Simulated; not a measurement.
# Excited configurations of As⁺

Aim: excitation energies and quantum defects of the outer electron of As⁺, by total-energy differences.

Method: scalar-relativistic Kohn-Sham, SCAN, spin-unpolarised, spherical densities, finite nucleus. Code: a radial shooting solver on a logarithmic mesh, Libxc functionals.

1 further run of the same task is left out (it didn't finish).

## 1. What is computed

| Quantity | Value |
| --- | --- |
| element | arsenic (Z = 33) |
| charge | +1 |
| electrons | 32 |
| configuration | [Ar] 3d10 4s2 4p2 |
| nuclear rms radius | 4.0968 fm |

Outer shells as boxes (Hund's rule):

As⁺
```
[Ar] core
3d [↑↓][↑↓][↑↓][↑↓][↑↓]
4s [↑↓]
4p [↑ ][↑ ][  ]
```

## 2. Ground configuration: [Ar] 3d10 4s2 4p2

Input:

```text
Z 33
configuration [Ar] 3d10 4s2 4p2
relativity scalar-relativistic
functional scan,scan
spin unpolarised
nucleus finite rms 4.0968 fm
c 137.035999084
```

## 3. The ion: [Ar] 3d10 4s2 4p1

Changes since step 2:

```diff
@@ -1,3 +1,3 @@
 Z 33
-configuration [Ar] 3d10 4s2 4p2
+configuration [Ar] 3d10 4s2 4p1
 relativity scalar-relativistic
```

## 4. Outer electron in 4d: [Ar] 3d10 4s2 4p1 4d1

Changes since step 3:

```diff
@@ -1,3 +1,3 @@
 Z 33
-configuration [Ar] 3d10 4s2 4p1
+configuration [Ar] 3d10 4s2 4p1 4d1
 relativity scalar-relativistic
```

## 5. Outer electron in 4f: [Ar] 3d10 4s2 4p1 4f1

Input:

```text
Z 33
configuration [Ar] 3d10 4s2 4p1 4f1
relativity scalar-relativistic
functional scan,scan
spin unpolarised
nucleus finite rms 4.0968 fm
c 137.035999084
```

## 6. Outer electron in 5p: [Ar] 3d10 4s2 4p1 5p1

Input:

```text
Z 33
configuration [Ar] 3d10 4s2 4p1 5p1
relativity scalar-relativistic
functional scan,scan
spin unpolarised
nucleus finite rms 4.0968 fm
c 137.035999084
```

## 7. Outer electron in 5d: [Ar] 3d10 4s2 4p1 5d1

Input:

```text
Z 33
configuration [Ar] 3d10 4s2 4p1 5d1
relativity scalar-relativistic
functional scan,scan
spin unpolarised
nucleus finite rms 4.0968 fm
c 137.035999084
```

## 8. Outer electron in 5f: [Ar] 3d10 4s2 4p1 5f1

Input:

```text
Z 33
configuration [Ar] 3d10 4s2 4p1 5f1
relativity scalar-relativistic
functional scan,scan
spin unpolarised
nucleus finite rms 4.0968 fm
c 137.035999084
```

## 9. Outer electron in 6p: [Ar] 3d10 4s2 4p1 6p1

Input:

```text
Z 33
configuration [Ar] 3d10 4s2 4p1 6p1
relativity scalar-relativistic
functional scan,scan
spin unpolarised
nucleus finite rms 4.0968 fm
c 137.035999084
```

## 10. Outer electron in 6d: [Ar] 3d10 4s2 4p1 6d1

Input:

```text
Z 33
configuration [Ar] 3d10 4s2 4p1 6d1
relativity scalar-relativistic
functional scan,scan
spin unpolarised
nucleus finite rms 4.0968 fm
c 137.035999084
```

## 11. Outer electron in 7d: [Ar] 3d10 4s2 4p1 7d1

Input:

```text
Z 33
configuration [Ar] 3d10 4s2 4p1 7d1
relativity scalar-relativistic
functional scan,scan
spin unpolarised
nucleus finite rms 4.0968 fm
c 137.035999084
```

## 12. Outer electron in 7f: [Ar] 3d10 4s2 4p1 7f1

Input:

```text
Z 33
configuration [Ar] 3d10 4s2 4p1 7f1
relativity scalar-relativistic
functional scan,scan
spin unpolarised
nucleus finite rms 4.0968 fm
c 137.035999084
```

Before running it: what results should come out? Wanted: for each run, outer orbital; excitation; binding; n*; quantum defect; <r>.

As calculated:

| outer orbital | excitation (eV) | binding (eV) | n* | quantum defect | <r> (bohr) |
| --- | --- | --- | --- | --- | --- |
| 4d | 11.101 | 6.902 | 2.808 | 1.192 | 4.296 |
| 4f | 14.662 | 3.341 | 4.036 | -0.036 | 8.994 |
| 5p | 11.560 | 6.443 | 2.906 | 2.094 | 6.008 |
| 5d | 14.128 | 3.875 | 3.747 | 1.253 | 9.187 |
| 5f | 15.778 | 2.225 | 4.946 | 0.054 | 15.52 |
| 6p | 14.441 | 3.562 | 3.909 | 2.091 | 11.15 |
| 6d | 15.551 | 2.452 | 4.711 | 1.289 | 15.50 |
| 7d | 16.302 | 1.701 | 5.657 | 1.343 | 23.28 |
| 7f | 16.834 | 1.169 | 6.823 | 0.177 | 33.12 |

What this shows: Binding is E(ion) − E, and n* = 2/√(2·binding) in atomic units. The Δ-SCF energy to the ion that was run is 18.003 eV (NIST's first ionisation energy, to the ion's ground state: 18.589 eV, measured). Mean quantum defects: d 1.27, f 0.06, p 2.09. They fall with l, since high-l orbitals stay out of the core. Self-interaction in the functional shifts them, so they are the method's values and not measured ones. Spin polarisation and multiplet splitting are left out, so open shells lie too high by an amount that depends on their filling.

**Sources of the measured values.**

NIST reports: ionisation energy of As⁺ 18.5892 eV.

Time and hardware: 11 timed runs behind this needed 0.12 to 0.17 s of wall time each (median 0.15 s), on one thread (processor not recorded).
